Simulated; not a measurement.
# ZrHg: response to strain, displacements and fields, part 2 of 4

Aim: for ZrHg, find the equilibrium cell, relax to small forces and stress, compute the phonons at Γ and, if it has a gap, its response to an electric field and compute the elastic constants.

DFT LDA, scalar-relativistic, plane waves, PAW. The steps go on from the part before.

### 3 The relaxation

Contents of input.yaml:

```yaml
crystal:
  lattice:
    - [3.147, 0.0, 0.0]
    - [0.0, 3.147, 0.0]
    - [0.0, 0.0, 4.17]
  atoms:
    - { symbol: Zr, position: [0.5, 0.5, 0.5] }
    - { symbol: Hg, position: [0.0, 0.0, 0.0] }
basis:
  ecutwfc: 420
kpoints:
  mp_grid: { grid: [14, 14, 10] }
hamiltonian:
  xc: lda
scf:
  occupations: { method: gaussian, width: 0.1 }
output:
  forces: true
  stress: true
  eigenvalues: true
  write_density: true
  write_potential: true
  elf: true
  volumetric_format: npy
relax:
  adjacent_minimum: "off"
  f_tol: 0.005
  max_steps: 80
  cell: { stress_tol: 0.05 }
```

Command:

```
$ dft run input.yaml --threads 1 --pin off --max-ram 2560MiB --backend cpu --events-out ev --progress --plain --runs-dir out
```

The log of the run:

```text
Warning: RAYON_NUM_THREADS=1 ignored (pool sized by the plan → 1); use --threads N
Engine: dft, aarch64-unknown-linux-gnu
Pseudopotentials: kind: paw
Pseudopotential: Zr, paw, valence charge 12, recommended cutoff 420 eV (normal), Zr.paw
Pseudopotential: Hg, paw, valence charge 20, recommended cutoff 420 eV (normal), Hg.paw
Functional definition: SPW92
  exchange = slater_x
  correlation = pw_c
Crystal: 2 atoms, lattice volume = 41.298 Å³
Basis set: ecut = 420 eV, 821 PW (Γ)
Bands: 20, of which v1, the nominal top of the filled ones, is band 16 counted from 1 (15 counted from 0)
Symmetry: 16 space group operations
Space group: P4/mmm (ITA 123), of the structure as read, at distance tolerance 3.5e-5 Å
k-points: 216 of 1960
Non-local potential: Zr, projectors of the file, l = 0: 3, l = 1: 2, l = 2: 2, l = 3: 2
Non-local potential: Hg, projectors of the file, l = 0: 3, l = 1: 2, l = 2: 2, l = 3: 1
PAW form: soft (Blöchl's): semilocal exchange-correlation on the pseudo side does not see the compensation charge
PAW frozen core: Zr, regenerated for the run's functional, and the local potential with it (the file was generated under x = pbe(κ = 0.804, μ = 0.2195149727645171), c = pbe(β = 0.06672455060314922))
PAW frozen core: Hg, regenerated for the run's functional, and the local potential with it (the file was generated under x = pbe(κ = 0.804, μ = 0.2195149727645171), c = pbe(β = 0.06672455060314922))
PAW one-centre angular grid: Zr, 590 points (default); XC on 64 Gauss nodes
PAW one-centre angular grid: Hg, 590 points (default); XC on 64 Gauss nodes
Initial density: superposition of atomic densities (neutral atoms: chi_scale 0, normalization atom), corrected by the library's trained network
Initial wavefunctions: pseudopotential atomic-orbital guess
Functional: x = slater, c = lda
SCF iter   1: F=—  HF=-17600.590133 eV  |F-HF|=—  |Δ(HF+E_count)|=         —  Δρ=6.71e-3  dr2=8.77e-3  ethr=1.77e-3  ⟨swp⟩=4.1  Hψ=16470  notcnv=0
preconditioner: auto → Kerker (q_TF=auto, 2.615 Å⁻¹)  [metal: Δε(μ)=0.018 eV  Ē_g=8.156 eV  σ=0.100 eV  W_gap=0.10  n_scr=14 (ndim 8)  ℏωp=23.1 eV  f_vac=0.000  D(μ)=2.58/eV (n_scr^D=28)]
SCF iter   2: F=—  HF=-17600.589108 eV  |F-HF|=—  |Δ(HF+E_count)|=   1.02e-3  Δρ=3.56e-3  dr2=2.55e-3  ethr=2.74e-5  ⟨swp⟩=2.2  Hψ=7080  notcnv=0
SCF iter   3: F=—  HF=-17600.588506 eV  |F-HF|=—  |Δ(HF+E_count)|=   6.02e-4  Δρ=4.39e-4  dr2=5.95e-5  ethr=7.97e-6  ⟨swp⟩=2.1  Hψ=4928  notcnv=0
SCF iter   4: F=—  HF=-17600.588502 eV  |F-HF|=—  |Δ(HF+E_count)|=   4.53e-6  Δρ=1.34e-4  dr2=5.76e-6  ethr=1.86e-7  ⟨swp⟩=2.1  Hψ=6739  notcnv=0
SCF iter   5: F=—  HF=-17600.588501 eV  |F-HF|=—  |Δ(HF+E_count)|=   3.34e-7  Δρ=1.82e-5  dr2=1.40e-7  ethr=1.80e-8  ⟨swp⟩=2.1  Hψ=5744  notcnv=0
SCF iter   6: F=-17600.588501 eV  HF=-17600.588501 eV  |F-HF|=5.63e-9  |Δ(HF+E_count)|=   1.81e-8  Δρ=4.69e-6  dr2=1.24e-8  ethr=3.13e-10  ⟨swp⟩=7.1  Hψ=23138  notcnv=0
SCF 1 converged in 6 iterations: F = -17600.588501 eV  dr2 = 1.24e-8
relax step   1: F+E_penalty+E_count = -17600.58850118 eV  Δ(F+E_penalty+E_count) = +0.000e0 eV  max|allowed force component| = 1.450e-28 eV/Å  Δτ_max = 0.0000 Å  P = -3.939 GPa  Ω = 41.298 Å³  (6 SCF iters, dr2 threshold 1.00e-7 eV, accepted)
Crystal: 2 atoms, lattice volume = 37.838 Å³
Basis set: ecut = 420 eV, 733 PW (Γ)
Initial density: handed on by an earlier stage of this run
Initial wavefunctions: those handed on with the density
iter 1 solved again at ethr=7.33e-4 eV; its pass at ethr=3.10e-3 eV (dr2=2.35e-1 eV) is discarded
SCF iter   1: F=—  HF=-17600.629011 eV  |F-HF|=—  |Δ(HF+E_count)|=         —  Δρ=1.51e-2  dr2=2.35e-1  ethr=7.33e-4  ⟨swp⟩=1.0  Hψ=22451  notcnv=0
preconditioner: auto → Kerker (q_TF=auto, 2.653 Å⁻¹)  [metal: Δε(μ)=0.014 eV  Ē_g=14.176 eV  σ=0.100 eV  W_gap=0.08  n_scr=14 (ndim 8)  ℏωp=28.3 eV  f_vac=0.000  D(μ)=1.45/eV (n_scr^D=14)]
SCF iter   2: F=—  HF=-17600.582648 eV  |F-HF|=—  |Δ(HF+E_count)|=   4.64e-2  Δρ=6.95e-3  dr2=5.86e-2  ethr=7.33e-4  ⟨swp⟩=2.0  Hψ=5174  notcnv=0
SCF iter   3: F=—  HF=-17600.567966 eV  |F-HF|=—  |Δ(HF+E_count)|=   1.47e-2  Δρ=2.15e-3  dr2=3.07e-3  ethr=1.83e-4  ⟨swp⟩=1.0  Hψ=6036  notcnv=0
SCF iter   4: F=—  HF=-17600.567135 eV  |F-HF|=—  |Δ(HF+E_count)|=   8.32e-4  Δρ=4.41e-4  dr2=1.23e-4  ethr=9.60e-6  ⟨swp⟩=2.2  Hψ=5915  notcnv=0  defer=1
SCF iter   5: F=—  HF=-17600.567099 eV  |F-HF|=—  |Δ(HF+E_count)|=   3.54e-5  Δρ=1.41e-4  dr2=8.85e-6  ethr=3.86e-7  ⟨swp⟩=2.0  Hψ=6009  notcnv=0  defer=1
SCF iter   6: F=—  HF=-17600.567097 eV  |F-HF|=—  |Δ(HF+E_count)|=   2.24e-6  Δρ=2.70e-5  dr2=3.69e-7  ethr=2.77e-8  ⟨swp⟩=2.0  Hψ=5843  notcnv=0  defer=1
SCF iter   7: F=-17600.567097 eV  HF=-17600.567097 eV  |F-HF|=2.65e-9  |Δ(HF+E_count)|=   6.92e-8  Δρ=4.86e-6  dr2=8.06e-9  ethr=6.25e-10  ⟨swp⟩=8.1  Hψ=25524  notcnv=0
the search or the solves at the SCF's close seem to have found levels that the self-consistency loop had missed (the run counts 1). By its estimate they hold under 1e-12 electrons; where the run keeps them, the occupations were computed again with them
SCF 2 converged in 7 iterations: F = -17600.567097 eV  dr2 = 8.06e-9
relax step   2: F+E_penalty+E_count = -17600.56709699 eV  Δ(F+E_penalty+E_count) = +2.140e-2 eV  max|allowed force component| = 3.057e-30 eV/Å  Δτ_max = 0.0000 Å  P = +7.434 GPa  Ω = 37.838 Å³  energy of the carried Pulay correction = +7.109e-4 eV  (7 SCF iters, dr2 threshold 2.00e-7 eV, rejected (line search))
Crystal: 2 atoms, lattice volume = 39.985 Å³
Basis set: ecut = 420 eV, 789 PW (Γ)
iter 1 solved again at ethr=3.23e-4 eV; its pass at ethr=3.10e-3 eV (dr2=1.04e-1 eV) is discarded
SCF iter   1: F=—  HF=-17600.637531 eV  |F-HF|=—  |Δ(HF+E_count)|=         —  Δρ=9.58e-3  dr2=1.04e-1  ethr=3.23e-4  ⟨swp⟩=1.0  Hψ=22249  notcnv=0
preconditioner: auto → Kerker (q_TF=auto, 2.629 Å⁻¹)  [metal: Δε(μ)=0.009 eV  Ē_g=14.263 eV  σ=0.100 eV  W_gap=0.05  n_scr=14 (ndim 8)  ℏωp=27.5 eV  f_vac=0.000  D(μ)=2.43/eV (n_scr^D=28)]
SCF iter   2: F=—  HF=-17600.617211 eV  |F-HF|=—  |Δ(HF+E_count)|=   2.03e-2  Δρ=4.29e-3  dr2=2.38e-2  ethr=3.23e-4  ⟨swp⟩=1.4  Hψ=4510  notcnv=0
SCF iter   3: F=—  HF=-17600.611411 eV  |F-HF|=—  |Δ(HF+E_count)|=   5.80e-3  Δρ=1.35e-3  dr2=1.08e-3  ethr=7.43e-5  ⟨swp⟩=1.2  Hψ=5784  notcnv=0
SCF iter   4: F=—  HF=-17600.611144 eV  |F-HF|=—  |Δ(HF+E_count)|=   2.67e-4  Δρ=2.63e-4  dr2=4.33e-5  ethr=3.38e-6  ⟨swp⟩=2.2  Hψ=6705  notcnv=0
SCF iter   5: F=—  HF=-17600.611131 eV  |F-HF|=—  |Δ(HF+E_count)|=   1.28e-5  Δρ=8.83e-5  dr2=4.02e-6  ethr=1.35e-7  ⟨swp⟩=2.0  Hψ=6018  notcnv=0
SCF iter   6: F=—  HF=-17600.611132 eV  |F-HF|=—  |Δ(HF+E_count)|=   1.13e-6  Δρ=1.70e-5  dr2=1.71e-7  ethr=1.26e-8  ⟨swp⟩=2.0  Hψ=5948  notcnv=0
SCF iter   7: F=—  HF=-17600.611132 eV  |F-HF|=—  |Δ(HF+E_count)|=   1.57e-7  Δρ=3.67e-6  dr2=6.20e-9  ethr=5.33e-10  ⟨swp⟩=2.0  Hψ=5982  notcnv=0
SCF iter   8: F=—  HF=-17600.611132 eV  |F-HF|=—  |Δ(HF+E_count)|=   1.21e-9  Δρ=6.55e-7  dr2=1.62e-10  ethr=1.94e-11  ⟨swp⟩=2.0  Hψ=6431  notcnv=0
SCF iter   9: F=-17600.611132 eV  HF=-17600.611132 eV  |F-HF|=3.64e-12  |Δ(HF+E_count)|=  1.09e-11  Δρ=1.10e-7  dr2=3.68e-12  ethr=1.00e-12  ⟨swp⟩=5.2  Hψ=18354  notcnv=0
the search or the solves at the SCF's close seem to have found levels that the self-consistency loop had missed (the run counts 1). By its estimate they hold under 1e-12 electrons; where the run keeps them, the occupations were computed again with them
SCF 3 converged in 9 iterations: F = -17600.611132 eV  dr2 = 3.68e-12
relax step   3: F+E_penalty+E_count = -17600.61113204 eV  Δ(F+E_penalty+E_count) = -2.263e-2 eV  max|allowed force component| = 9.269e-30 eV/Å  Δτ_max = 0.0000 Å  P = -0.391 GPa  Ω = 39.985 Å³  energy of the carried Pulay correction = +2.580e-4 eV  (9 SCF iters, accepted)
Crystal: 2 atoms, lattice volume = 39.704 Å³
Basis set: ecut = 420 eV, 775 PW (Γ)
iter 1 solved again at ethr=1.29e-5 eV; its pass at ethr=3.10e-3 eV (dr2=4.13e-3 eV) is discarded
SCF iter   1: F=—  HF=-17600.614045 eV  |F-HF|=—  |Δ(HF+E_count)|=         —  Δρ=1.99e-3  dr2=4.08e-3  ethr=1.29e-5  ⟨swp⟩=1.9  Hψ=21675  notcnv=0
preconditioner: auto → Kerker (q_TF=auto, 2.632 Å⁻¹)  [metal: Δε(μ)=0.010 eV  Ē_g=14.126 eV  σ=0.100 eV  W_gap=0.06  n_scr=14 (ndim 8)  ℏωp=27.6 eV  f_vac=0.000  D(μ)=2.08/eV (n_scr^D=20)]
SCF iter   2: F=—  HF=-17600.613325 eV  |F-HF|=—  |Δ(HF+E_count)|=   7.20e-4  Δρ=1.04e-3  dr2=1.26e-3  ethr=1.28e-5  ⟨swp⟩=1.2  Hψ=4356  notcnv=0
SCF iter   3: F=—  HF=-17600.612977 eV  |F-HF|=—  |Δ(HF+E_count)|=   3.47e-4  Δρ=2.29e-4  dr2=5.81e-5  ethr=3.93e-6  ⟨swp⟩=1.9  Hψ=4861  notcnv=0
SCF iter   4: F=—  HF=-17600.612955 eV  |F-HF|=—  |Δ(HF+E_count)|=   2.24e-5  Δρ=7.99e-5  dr2=3.58e-6  ethr=1.82e-7  ⟨swp⟩=2.0  Hψ=5052  notcnv=0
SCF iter   5: F=-17600.612954 eV  HF=-17600.612954 eV  |F-HF|=8.85e-8  |Δ(HF+E_count)|=   1.08e-6  Δρ=2.29e-5  dr2=1.91e-7  ethr=6.25e-10  ⟨swp⟩=6.2  Hψ=27077  notcnv=0
SCF 4 converged in 5 iterations: F = -17600.612954 eV  dr2 = 1.91e-7
relax step   4: F+E_penalty+E_count = -17600.61295365 eV  Δ(F+E_penalty+E_count) = -1.822e-3 eV  max|allowed force component| = 3.353e-30 eV/Å  Δτ_max = 0.0000 Å  P = +0.345 GPa  Ω = 39.704 Å³  energy of the carried Pulay correction = +3.105e-4 eV  (5 SCF iters, dr2 threshold 2.00e-7 eV, accepted)
Crystal: 2 atoms, lattice volume = 39.771 Å³
iter 1 solved again at ethr=2.11e-7 eV; its pass at ethr=3.10e-3 eV (dr2=6.75e-5 eV) is discarded
SCF iter   1: F=—  HF=-17600.613126 eV  |F-HF|=—  |Δ(HF+E_count)|=         —  Δρ=3.01e-4  dr2=6.12e-5  ethr=2.11e-7  ⟨swp⟩=2.0  Hψ=21118  notcnv=0
preconditioner: auto → Kerker (q_TF=auto, 2.631 Å⁻¹)  [metal: Δε(μ)=0.002 eV  Ē_g=14.143 eV  σ=0.100 eV  W_gap=0.01  n_scr=14 (ndim 8)  ℏωp=27.6 eV  f_vac=0.000  D(μ)=2.19/eV (n_scr^D=20)]
SCF iter   2: F=—  HF=-17600.613111 eV  |F-HF|=—  |Δ(HF+E_count)|=   1.48e-5  Δρ=1.44e-4  dr2=1.24e-5  ethr=1.91e-7  ⟨swp⟩=2.3  Hψ=5815  notcnv=0
SCF iter   3: F=—  HF=-17600.613107 eV  |F-HF|=—  |Δ(HF+E_count)|=   3.96e-6  Δρ=3.97e-5  dr2=6.67e-7  ethr=3.87e-8  ⟨swp⟩=2.0  Hψ=5733  notcnv=0
SCF iter   4: F=-17600.613107 eV  HF=-17600.613107 eV  |F-HF|=2.43e-8  |Δ(HF+E_count)|=   1.98e-7  Δρ=9.13e-6  dr2=3.68e-8  ethr=6.25e-10  ⟨swp⟩=8.4  Hψ=25807  notcnv=0
SCF 5 converged in 4 iterations: F = -17600.613107 eV  dr2 = 3.68e-8
relax step   5: F+E_penalty+E_count = -17600.61310716 eV  Δ(F+E_penalty+E_count) = -1.535e-4 eV  max|allowed force component| = 2.367e-30 eV/Å  Δτ_max = 0.0000 Å  P = +0.103 GPa  Ω = 39.771 Å³  energy of the carried Pulay correction = +2.956e-4 eV  (4 SCF iters, dr2 threshold 2.00e-7 eV, accepted)
Crystal: 2 atoms, lattice volume = 39.801 Å³
iter 1 solved again at ethr=3.75e-8 eV; its pass at ethr=3.10e-3 eV (dr2=1.20e-5 eV) is discarded
SCF iter   1: F=—  HF=-17600.613118 eV  |F-HF|=—  |Δ(HF+E_count)|=         —  Δρ=1.22e-4  dr2=1.28e-5  ethr=3.75e-8  ⟨swp⟩=2.0  Hψ=21125  notcnv=0
preconditioner: auto → Kerker (q_TF=auto, 2.631 Å⁻¹)  [metal: Δε(μ)=0.001 eV  Ē_g=14.138 eV  σ=0.100 eV  W_gap=0.00  n_scr=14 (ndim 8)  ℏωp=27.6 eV  f_vac=0.000  D(μ)=2.19/eV (n_scr^D=20)]
SCF iter   2: F=—  HF=-17600.613115 eV  |F-HF|=—  |Δ(HF+E_count)|=   2.85e-6  Δρ=5.64e-5  dr2=2.55e-6  ethr=3.75e-8  ⟨swp⟩=2.3  Hψ=5781  notcnv=0
SCF iter   3: F=—  HF=-17600.613114 eV  |F-HF|=—  |Δ(HF+E_count)|=   7.40e-7  Δρ=1.69e-5  dr2=1.23e-7  ethr=7.98e-9  ⟨swp⟩=2.0  Hψ=5566  notcnv=0
SCF iter   4: F=-17600.613114 eV  HF=-17600.613114 eV  |F-HF|=2.10e-9  |Δ(HF+E_count)|=   2.99e-8  Δρ=4.02e-6  dr2=4.13e-9  ethr=1.68e-10  ⟨swp⟩=7.1  Hψ=23429  notcnv=0
SCF 6 converged in 4 iterations: F = -17600.613114 eV  dr2 = 4.13e-9
relax step   6: F+E_penalty+E_count = -17600.61311438 eV  Δ(F+E_penalty+E_count) = -7.213e-6 eV  max|allowed force component| = 2.485e-29 eV/Å  Δτ_max = 0.0000 Å  P = +0.000 GPa  Ω = 39.801 Å³  energy of the carried Pulay correction = +2.891e-4 eV  (4 SCF iters, dr2 threshold 5.37e-8 eV, accepted)
Initial wavefunctions: pseudopotential atomic-orbital guess (no wavefunctions were taken with the density)
iter 1 solved again at ethr=7.60e-9 eV; its pass at ethr=3.10e-3 eV (dr2=2.43e-6 eV) is discarded
SCF iter   1: F=—  HF=-17600.612833 eV  |F-HF|=—  |Δ(HF+E_count)|=         —  Δρ=1.36e-4  dr2=4.30e-7  ethr=7.60e-9  ⟨swp⟩=3.2  Hψ=29322  notcnv=0
preconditioner: auto → Kerker (q_TF=auto, 2.631 Å⁻¹)  [metal: Δε(μ)=0.004 eV  Ē_g=14.134 eV  σ=0.100 eV  W_gap=0.02  n_scr=14 (ndim 8)  ℏωp=27.6 eV  f_vac=0.000  D(μ)=2.19/eV (n_scr^D=20)]
SCF iter   2: F=—  HF=-17600.612835 eV  |F-HF|=—  |Δ(HF+E_count)|=   2.21e-6  Δρ=6.94e-5  dr2=1.11e-7  ethr=1.35e-9  ⟨swp⟩=1.9  Hψ=7017  notcnv=0
SCF iter   3: F=—  HF=-17600.612836 eV  |F-HF|=—  |Δ(HF+E_count)|=   7.37e-7  Δρ=5.11e-6  dr2=9.52e-10  ethr=3.48e-10  ⟨swp⟩=2.0  Hψ=6606  notcnv=0
SCF iter   4: F=—  HF=-17600.612836 eV  |F-HF|=—  |Δ(HF+E_count)|=   2.94e-9  Δρ=5.50e-7  dr2=3.61e-11  ethr=2.98e-12  ⟨swp⟩=2.4  Hψ=7196  notcnv=0
SCF iter   5: F=-17600.612836 eV  HF=-17600.612836 eV  |F-HF|=0.00e0  |Δ(HF+E_count)|=  4.37e-11  Δρ=4.65e-8  dr2=8.09e-13  ethr=1.00e-12  ⟨swp⟩=5.0  Hψ=17357  notcnv=0
SCF 7 converged in 5 iterations: F = -17600.612836 eV  dr2 = 8.09e-13
relax step   7: F+E_penalty+E_count = -17600.61283578 eV  Δ(F+E_penalty+E_count) = +2.786e-4 eV  max|allowed force component| = 1.247e-29 eV/Å  Δτ_max = 0.0000 Å  P = +0.001 GPa  Ω = 39.801 Å³  stress off target by 4.49e-3 GPa  SCF on the basis re-selected at this cell (its energy is not comparable with the rows above)  (5 SCF iters)
basis re-selected at this cell: Δ(F+E_penalty+E_count) = +2.786e-4 eV, ΔP = +0.001 GPa vs the last step (what re-selecting the basis moved, of the pressure what is left beyond the Pulay correction that the steps carried, after the strain that the cell walked since its last selection, with what the two solves' SCF thresholds leave and, on support functions, any second-order correction that the steps lacked; it is no measure of the basis error at this ecutwfc). This SCF's stress stands 4.49e-3 GPa from its target on what of the cell is left free (relax.cell.stress_tol is 5.00e-2 GPa) and its largest allowed force component is 1.25e-29 eV/Å (relax.f_tol is 5.00e-3 eV/Å): within both
SCF converged after 5 iterations
Free energy (F): -17600.612836 eV
Harris-Foulkes:  -17600.612836 eV  (|F-HF|=0.00e0)
Internal energy: -17600.601905 eV  (E = F + TS)
E sigma→0 (E₀):  -17600.607370 eV
Entropy (-TS):   -0.010931 eV (-5.466 meV/atom)
Fermi energy:    17.420040 eV
--- Per-component energies (eV) ---
  E_band       = -407.452427
  E_kinetic    = 940.588286
  E_local      = -3008.047962  (includes V_loc(G=0)·N_el)
  E_nonlocal   = 161.424914
  E_hartree    = 1241.418629
  E_xc         = -382.335853
  E_vxc        = -456.420531  (∫ρ·V_xc dr)
  E_paw        = -12502.257756  (= ΣΔE_a)
  E_vpaw       = -527.835244  (= ΣTr[D̂ρ^β])
  E_aug_tail   = 0.000863  (compensation charges beyond the density's cutoff)
  E_ewald      = -4052.339518
  E_core_change = 0.946494  (= ΣΔE_core)
  E_smearing   = -0.010931  (= −TS)
  E_closure    = -0.000000  (closes the sum)
  Σ components = -17600.612836   (vs F -17600.612836, Δ=0.00e0)
--- Forces (eV/Å), atoms counted from 1 ---
  atom   1  Zr     0.00000000     0.00000000     0.00000000
  atom   2  Hg     0.00000000     0.00000000     0.00000000
  max |Σ_I F_I| component: 2.55e-29 eV/Å
--- Stress (GPa, compression-positive) ---
       -0.001304      -0.000000       0.000000
       -0.000000      -0.001304       0.000000
        0.000000       0.000000       0.004494
  P = ⅓ Tr σ = 0.0006 GPa (0.006 kbar)
--- Band table (eV; the first three rows and the last of 216) ---
  k-point 0: bands = ["-98.2829", "-46.5545", "-46.5279", "-46.5279", "-31.3047", "-9.5258", "-8.9607", "-8.9607", "8.1674", "8.8721", "9.3102", "10.2135", "10.2135", "10.7176", "16.4664", "16.7278", "18.7418", "20.9298", "20.9298", "22.0553"]
  k-point 1: bands = ["-98.2829", "-46.5546", "-46.5279", "-46.5279", "-31.3044", "-9.5319", "-8.9609", "-8.9609", "8.2477", "8.8798", "9.3748", "10.2237", "10.2237", "10.7190", "16.3869", "16.4316", "18.6804", "20.7367", "20.7367", "22.0439"]
  k-point 2: bands = ["-98.2829", "-46.5547", "-46.5278", "-46.5278", "-31.3037", "-9.5478", "-8.9614", "-8.9614", "8.4534", "8.9000", "9.5861", "10.2508", "10.2508", "10.7228", "15.5101", "16.3417", "18.5742", "20.3111", "20.3111", "22.0144"]
  k-point 215: bands = ["-98.2812", "-46.5606", "-46.5606", "-46.5491", "-31.1471", "-9.6275", "-9.6275", "-9.3841", "9.1536", "9.6182", "9.6182", "10.4775", "11.3856", "14.4620", "15.1819", "15.1819", "17.6032", "20.1583", "23.7257", "24.6733"]
--- Relaxed structure (6 steps of the walk, 5 accepted, 1 SCFs on fresh bases) ---
  F+E_penalty+E_count = -17600.61283578 eV   max|allowed force component| = 1.247e-29 eV/Å   (the final SCF, on the basis selected at the relaxed cell)
  cell:  # Å, volume = 39.8008 Å³
    - [3.0699300196502786, 1.7534526723459036e-34, -4.383631680864759e-33]
    - [1.7534526723459036e-34, 3.0699300196502786, -6.137084353210663e-34]
    - [-5.8086253921849524e-33, -8.132075549058933e-34, 4.223135206519779]
  atoms:
    - { symbol: Zr, position: [0.5000000000000001, 0.5000000000000001, 0.5000000000000001] }
    - { symbol: Hg, position: [2.0188471138621868e-34, -4.685542147033612e-35, -1.1952268699008392e-35] }
```

Wall time 70 s (1 thread of an Arm CPU, shared host); peak memory 0.44 GiB.

Step by step:

| step | E - E(step 1) (eV/cell) | largest force component (eV/Å) | pressure (GPa) | volume (Å³) |
| --- | --- | --- | --- | --- |
| 1 | 0.0000 | 0.0000 | -3.94 | 41.30 |
| 2 | 0.0214 | 0.0000 | 7.43 | 37.84 |
| 3 | -0.0226 | 0.0000 | -0.39 | 39.98 |
| 4 | -0.0245 | 0.0000 | 0.35 | 39.70 |
| 5 | -0.0246 | 0.0000 | 0.10 | 39.77 |
| 6 | -0.0246 | 0.0000 | 0.00 | 39.80 |
| 7 | -0.0243 | 0.0000 | 0.00 | 39.80 |

Step 1 is the start. Step 7 repeats the geometry before it on a plane-wave basis chosen anew for that cell, so its energy need not be comparable with the rows above. Step 2 was tried and not accepted.

|  | before | after | change |
| --- | --- | --- | --- |
| a (Å) | 3.147 | 3.070 | -2.4 % |
| b (Å) | 3.147 | 3.070 | -2.4 % |
| c (Å) | 4.170 | 4.223 | +1.3 % |
| volume (Å³/atom) | 20.65 | 19.90 | -3.6 % |
| shortest distance (Å) | 3.049 | 3.028 | -0.7 % |
| space group (0.01 Å) | P4/mmm | P4/mmm | same |

The run keeps the 16 symmetry operations of the start, so it could not have lowered the symmetry.

Density in a lattice plane of the grid's cell (edges 3.07 and 4.22 Å, at 0.500 of the third edge), which holds Zr.

Values in e/Å³, 12 rows by 8 columns:
```
0.22 0.19 0.15 0.11 0.10 0.11 0.15 0.19
0.19 0.17 0.15 0.13 0.13 0.13 0.15 0.17
0.17 0.17 0.21 0.33 0.45 0.33 0.21 0.17
0.18 0.21 0.50 1.52 2.22 1.52 0.50 0.21
0.20 0.30 1.27 3.63 4.05 3.63 1.27 0.30
0.22 0.36 1.81 4.16 2.72 4.16 1.81 0.36
0.20 0.30 1.27 3.63 4.05 3.63 1.27 0.30
0.18 0.21 0.50 1.52 2.22 1.52 0.50 0.21
0.17 0.17 0.21 0.33 0.45 0.33 0.21 0.17
0.19 0.17 0.15 0.13 0.13 0.13 0.15 0.17
0.22 0.19 0.15 0.11 0.10 0.11 0.15 0.19
0.23 0.21 0.15 0.11 0.09 0.11 0.15 0.21
```
Columns run along the first of these edges and rows up along the second, over one cell in 8 and 12 even steps from the bottom left corner. Atoms in the plane (fractional): Zr at (0.50, 0.50).

ELF in the same plane.

Ten even steps from '0' (0.00) to '9' (0.80):
```
222222222222222222
233322221112222333
333322111111122333
333221111111112233
433211123332111233
432223467776432223
332236899999863223
332368999899986323
333479984248997433
333589961016998533
333479984248997433
332368999899986323
332236899999863223
432223467776432223
433211123332111233
333221111111112233
333322111111122333
233322221112222333
222222222222222222
222222222222222222
```
Columns run along the first of these edges and rows up along the second, over one cell in 18 and 20 even steps from the bottom left corner. Atoms in the plane (fractional): Zr at (0.50, 0.50).

Both are smooth fields of the valence electrons: close to the nuclei they are not physical.

[end of part 2 of 4]
